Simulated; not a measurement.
# C₃H₉BO₃: reading failed and doubtful runs

Aim: try 4 inputs for C₃H₉BO₃ as typed, read how each ends, and find what has to change.

Program: an electronic-structure code, Gaussian basis. Level of theory: the settings change from run to run. These are calculated values, not measurements.

**1. The geometry**

An earlier PBE0-D4 in a triple-zeta def2 set relaxation fixed the geometry.

SMILES `CC(C)OB(O)O`, 16 atoms, charge 0, spin multiplicity 1.

Atoms are counted from 1 here; the program's logs count them from 0.

Bond lengths: C1–C2 1.513 Å, C1–H8 1.092 Å, C1–H9 1.093 Å, C1–H10 1.092 Å, C2–C3 1.513 Å, C2–O4 1.427 Å, C2–H11 1.094 Å, C3–H12 1.092 Å, C3–H13 1.093 Å, C3–H14 1.092 Å, O4–B5 1.359 Å, B5–O6 1.370 Å, B5–O7 1.367 Å, O6–H15 0.960 Å, O7–H16 0.959 Å. Angles: C2–C1–H8 110.5°, C2–C1–H9 110.3°, C2–C1–H10 110.7°, H8–C1–H9 108.4°, H8–C1–H10 108.3°, H9–C1–H10 108.4°, C1–C2–C3 112.6°, C1–C2–O4 108.4°, C1–C2–H11 109.4°, C3–C2–O4 108.3°, C3–C2–H11 109.4°, O4–C2–H11 108.7°, C2–C3–H12 110.6°, C2–C3–H13 110.3°, C2–C3–H14 110.7°, H12–C3–H13 108.4°, H12–C3–H14 108.3°, H13–C3–H14 108.4° and more.

**2. Attempt 1**

File in.yaml:

```yaml
crystal:
  periodic: [false, false, false]
  atoms:
    - {symbol: C, position_ang: [0.860270, 0.360683, 1.611695]}
    - {symbol: C, position_ang: [0.161724, -0.371197, 0.486250]}
    - {symbol: C, position_ang: [0.877136, -1.643693, 0.087385]}
    - {symbol: O, position_ang: [0.113578, 0.491851, -0.649445]}
    - {symbol: B, position_ang: [-1.055817, 0.909568, -1.200727]}
    - {symbol: O, position_ang: [-1.026455, 1.738879, -2.291094]}
    - {symbol: O, position_ang: [-2.263810, 0.520591, -0.691800]}
    - {symbol: H, position_ang: [0.918616, -0.270376, 2.501449]}
    - {symbol: H, position_ang: [1.875827, 0.633915, 1.314326]}
    - {symbol: H, position_ang: [0.320261, 1.272811, 1.872724]}
    - {symbol: H, position_ang: [-0.862382, -0.610208, 0.789327]}
    - {symbol: H, position_ang: [0.935891, -2.331970, 0.933624]}
    - {symbol: H, position_ang: [1.893136, -1.419297, -0.247017]}
    - {symbol: H, position_ang: [0.349105, -2.144491, -0.726307]}
    - {symbol: H, position_ang: [-0.127275, 1.942705, -2.557173]}
    - {symbol: H, position_ang: [-2.992605, 0.897529, -1.189016]}
basis:
  gaussian: {orbitals: aug-pcseg-2, point_charges: [{charge: -1.00, position_ang: [4.944, 0.500, 0.490]}]}
hamiltonian: {xc: {name: revPBE}, dispersion: d3bjatm}
accuracy: high
```

The run is started by

```sh
$ dft run in.yaml --threads 4 --pin off --events-out ev --progress --plain --max-ram 11315MiB
```

What it wrote:

```text
Functional definition: revPBE
  name "revPBE"
  cite "Zhang & Yang, Phys. Rev. Lett. 80, 890 (1998) doi:10.1103/PhysRevLett.80.890"
  cite "Perdew, Burke & Ernzerhof, Phys. Rev. Lett. 77, 3865 (1996) doi:10.1103/PhysRevLett.77.3865"
  parameter kappa = 1.245
  parameter beta = 0.06672455060314922
  exchange = pbe_x(kappa = kappa, mu = beta*pi^2/3)
  correlation = pbe_c(beta = beta)
Error: with its integrals the run needs 14.03 GiB of memory, and 11.04 GiB are given
refused for memory
```

Run time: 0.15 s. Hardware: 4 threads of Intel Xeon 6975P-C, shared host.

**Diagnosis.** The program refused the input before any cycle. The line that matters: «with its integrals the run needs 14.03 GiB of memory, and 11.04 GiB are given» The job doesn't fit into the memory allowed. It asks for 14.03 GiB, and 11.04 GiB are there. 

**3. Attempt 2**

File in.yaml:

```yaml
crystal:
  periodic: [false, false, false]
  atoms:
    - {symbol: C, position_ang: [0.657539, 0.623895, 1.626821]}
    - {symbol: C, position_ang: [0.103901, -0.504508, 0.394527]}
    - {symbol: C, position_ang: [0.534844, -1.727984, 0.121209]}
    - {symbol: O, position_ang: [0.066991, 0.475037, -0.727666]}
    - {symbol: B, position_ang: [-1.089316, 1.114022, -1.535801]}
    - {symbol: O, position_ang: [-1.097166, 1.674715, -2.295006]}
    - {symbol: O, position_ang: [-2.294717, 0.466082, -0.730807]}
    - {symbol: H, position_ang: [1.170973, -0.381518, 2.492338]}
    - {symbol: H, position_ang: [2.222339, 0.600559, 1.228629]}
    - {symbol: H, position_ang: [0.404701, 1.371556, 2.006672]}
    - {symbol: H, position_ang: [-0.654184, -0.369184, 1.138605]}
    - {symbol: H, position_ang: [1.012233, -2.354763, 0.874225]}
    - {symbol: H, position_ang: [1.970550, -1.217262, -0.303728]}
    - {symbol: D, position_ang: [0.207391, -2.221351, -0.759305]}
    - {symbol: H, position_ang: [-0.085334, 1.934279, -2.419611]}
    - {symbol: H, position_ang: [-3.050083, 0.868001, -1.136242]}
basis:
  gaussian: {orbitals: def2-SVP}
hamiltonian: {xc: {name: r2SCAN50}, dispersion: d3bjatm}
scf: {lower_state_search: full}
output: {forces: true}
```

Launched as before.

What it wrote:

```text
Error: YAML parse error: error: line 17 column 16: `D` is not an element symbol (H … Og, case-exact)
  --> <input>:17:16
   |
15 |     - {symbol: H, position_ang: [1.012233, -2.354763, 0.874225]}
16 |     - {symbol: H, position_ang: [1.970550, -1.217262, -0.303728]}
17 |     - {symbol: D, position_ang: [0.207391, -2.221351, -0.759305]}
   |                ^ `D` is not an element symbol (H … Og, case-exact)
18 |     - {symbol: H, position_ang: [-0.085334, 1.934279, -2.419611]}
19 |     - {symbol: H, position_ang: [-3.050083, 0.868001, -1.136242]}
   |
```

Wall time 0.05 s (4 threads of Intel Xeon 6975P-C, shared host).

What is wrong: Refused before any calculation. An element symbol is wrong. Its coordinates are also moved off the relaxed structure (shortest distance 0.88 Å, against 0.96 Å), and have to be restored too. Fix: correct the symbol.

**4. Attempt 3**

File in.yaml:

```yaml
crystal:
  periodic: [false, false, false]
  atoms:
    - {symbol: C, position_ang: [0.860270, 0.360683, 1.611695]}
    - {symbol: C, position_ang: [0.161724, -0.371197, 0.486250]}
    - {symbol: C, position_ang: [0.877136, -1.643693, 0.087385]}
    - {symbol: O, position_ang: [0.113578, 0.491851, -0.649445]}
    - {symbol: B, position_ang: [-1.055817, 0.909568, -1.200727]}
    - {symbol: O, position_ang: [-1.026455, 1.738879, -2.291094]}
    - {symbol: O, position_ang: [-2.263810, 0.520591, -0.691800]}
    - {symbol: H, position_ang: [0.918616, -0.270376, 2.501449]}
    - {symbol: H, position_ang: [1.875827, 0.633915, 1.314326]}
    - {symbol: H, position_ang: [0.320261, 1.272811, 1.872724]}
    - {symbol: H, position_ang: [-0.862382, -0.610208, 0.789327]}
    - {symbol: H, position_ang: [0.935891, -2.331970, 0.933624]}
    - {symbol: H, position_ang: [1.893136, -1.419297, -0.247017]}
    - {symbol: H, position_ang: [0.349105, -2.144491, -0.726307]}
    - {symbol: H, position_ang: [-0.127275, 1.942705, -2.557173]}
    - {symbol: H, position_ang: [-2.992605, 0.897529, -1.189016]}
basis:
  gaussian: {orbitals: x2c-TZVPPall, nuclear_model: gaussian}
total_charge: 3
magnetization: {spin_polarized: true, initial_magnetization: 1}
hamiltonian: {xc: {name: wPBEh}}
accuracy: high
output: {forces: true}
```

Same command.

What it wrote:

```text
Functional definition: wPBEh
  name "wPBEh"
  cite "Heyd, Scuseria & Ernzerhof, J. Chem. Phys. 118, 8207 (2003) doi:10.1063/1.1564060"
  cite "Krukau, Vydrov, Izmaylov & Scuseria, J. Chem. Phys. 125, 224106 (2006) doi:10.1063/1.2404663"
  cite "Heyd & Scuseria, J. Chem. Phys. 120, 7274 (2004) doi:10.1063/1.1668634"
  cite "Ernzerhof & Perdew, J. Chem. Phys. 109, 3313 (1998) doi:10.1063/1.476928"
  cite "Perdew, Burke & Ernzerhof, Phys. Rev. Lett. 77, 3865 (1996) doi:10.1103/PhysRevLett.77.3865"
  parent pbe
  parameter a = 0.25
  parameter omega = 0.11/bohr
  exchange = wpbe_x - a*pbe_x_sr(omega) + a*exact_x_sr(omega)
  correlation = pbe_c
6214 factors; integrals over basis functions are off by at most 3.9e-8 eV
133 factors; integrals over basis functions are off by at most 1.7e-9 eV
mean field evaluation 1: about -9984.6431 eV, gradient 1.1e2 eV
mean field evaluation 2: about -9532.7118 eV, gradient 2.4e2 eV
mean field evaluation 4: about -9980.6901 eV, gradient 8.1e1 eV
mean field evaluation 8: about -10027.0717 eV, gradient 1.9e1 eV
mean field evaluation 16: about -10030.1132 eV, gradient 4.5e0 eV
mean field evaluation 32: about -10009.1189 eV, gradient 5.3e1 eV
mean field evaluation 64: about -10030.7345 eV, gradient 6.1e-1 eV
mean field evaluation 96: about -10030.7375 eV, gradient 4.1e-7 eV
mean field evaluation 128: about -10030.9490 eV, gradient 2.6e-3 eV
Error: SIGTERM received: run cancelled behind 157 evaluations of the mean field
```

Run time: 92 s. Hardware: 4 threads of Intel Xeon 6975P-C, shared host.

What is wrong: The run hit its time limit. The charge is far from anything that the molecule holds. The typed spin has to follow the charge. It asks for charge +3; the species has 0. Cure: type the charge that the molecule really has.

**5. Attempt 4**

File in.yaml:

```yaml
crystal:
  periodic: [false, false, false]
  atoms:
    - {symbol: C, position_ang: [1.625676, 0.681591, 3.045663]}
    - {symbol: C, position_ang: [0.305614, -0.701461, 0.918879]}
    - {symbol: C, position_ang: [1.657548, -3.106131, 0.165133]}
    - {symbol: O, position_ang: [0.214631, 0.929464, -1.227274]}
    - {symbol: B, position_ang: [-1.995206, 1.718835, -2.269047]}
    - {symbol: O, position_ang: [-1.939720, 3.286006, -4.329542]}
    - {symbol: O, position_ang: [-4.277982, 0.983775, -1.307314]}
    - {symbol: H, position_ang: [1.735933, -0.510938, 4.727056]}
    - {symbol: H, position_ang: [3.544800, 1.197927, 2.483718]}
    - {symbol: H, position_ang: [0.605205, 2.405265, 3.538937]}
    - {symbol: H, position_ang: [-1.629667, -1.153127, 1.491613]}
    - {symbol: H, position_ang: [1.768578, -4.406786, 1.764294]}
    - {symbol: H, position_ang: [3.577510, -2.682083, -0.466794]}
    - {symbol: H, position_ang: [0.659714, -4.052503, -1.372523]}
    - {symbol: H, position_ang: [-0.240514, 3.671181, -4.832359]}
    - {symbol: H, position_ang: [-5.655206, 1.696084, -2.246916]}
basis:
  gaussian: {orbitals: cc-pVTZ-DK}
magnetization: {spin_polarized: true, initial_magnetization: 2}
hamiltonian: {xc: {name: PBE0}, dispersion: d3bj}
```

Launched as before.

What it wrote:

```text
Functional definition: PBE0
  name "PBE0"
  cite "Adamo & Barone, J. Chem. Phys. 110, 6158 (1999) doi:10.1063/1.478522"
  cite "Perdew, Burke & Ernzerhof, Phys. Rev. Lett. 77, 3865 (1996) doi:10.1103/PhysRevLett.77.3865"
  parent pbe
  parameter a = 0.25
  parameter kappa = 0.804
  parameter beta = 0.06672455060314922
  exchange = (1 - a)*pbe_x(kappa = kappa, mu = beta*pi^2/3) + a*exact_x
  correlation = pbe_c(beta = beta)
1776 factors; their error is unknown
mean field evaluation 1: about -9950.0252 eV, gradient 9.8e1 eV
mean field evaluation 2: about -8207.1596 eV, gradient 2.6e2 eV
mean field evaluation 4: about -9178.0708 eV, gradient 1.8e2 eV
mean field evaluation 8: about -10011.5133 eV, gradient 1.1e1 eV
mean field evaluation 16: about -10015.8692 eV, gradient 2.7e-1 eV
mean field evaluation 32: about -10016.6360 eV, gradient 7.8e-2 eV
mean field evaluation 64: about -10000.1754 eV, gradient 5.4e1 eV
mean field evaluation 96: about -10014.9612 eV, gradient 6.8e0 eV
mean field evaluation 128: about -10016.5197 eV, gradient 4.9e-2 eV
mean field evaluation 160: about -10016.5830 eV, gradient 5.1e0 eV
mean field evaluation 192: about -10016.6637 eV, gradient 1.5e-3 eV
Error: SIGTERM received: run cancelled behind 207 evaluations of the mean field
```

It took 91 s on 4 threads of Intel Xeon 6975P-C, shared host.

What is wrong: The run hit its time limit. The coordinates are in bohr but typed as ångström. The shortest distance is 1.81 Å (O7–H16), against 0.96 Å in the relaxed molecule. It also asks for charge 0 and multiplicity 3, another species or state than the molecule above. To mend it, take the coordinates from the file in ångström, and set charge and spin to those of the species named.

**6. How the tries ended**

```
attempt               level    ended                                                    cause    time
      1  revPBE/aug-pcseg-2  refused              the job doesn't fit into the memory allowed  0.15 s
      2   r2SCAN50/def2-SVP  refused                               an element symbol is wrong  0.05 s
      3  wPBEh/x2c-TZVPPall  timeout  the charge is far from anything that the molecule holds    92 s
      4     PBE0/cc-pVTZ-DK  timeout        the coordinates are in bohr but typed as ångström    91 s
```

2 refused, 2 timeout. A refusal costs next to no computing time.
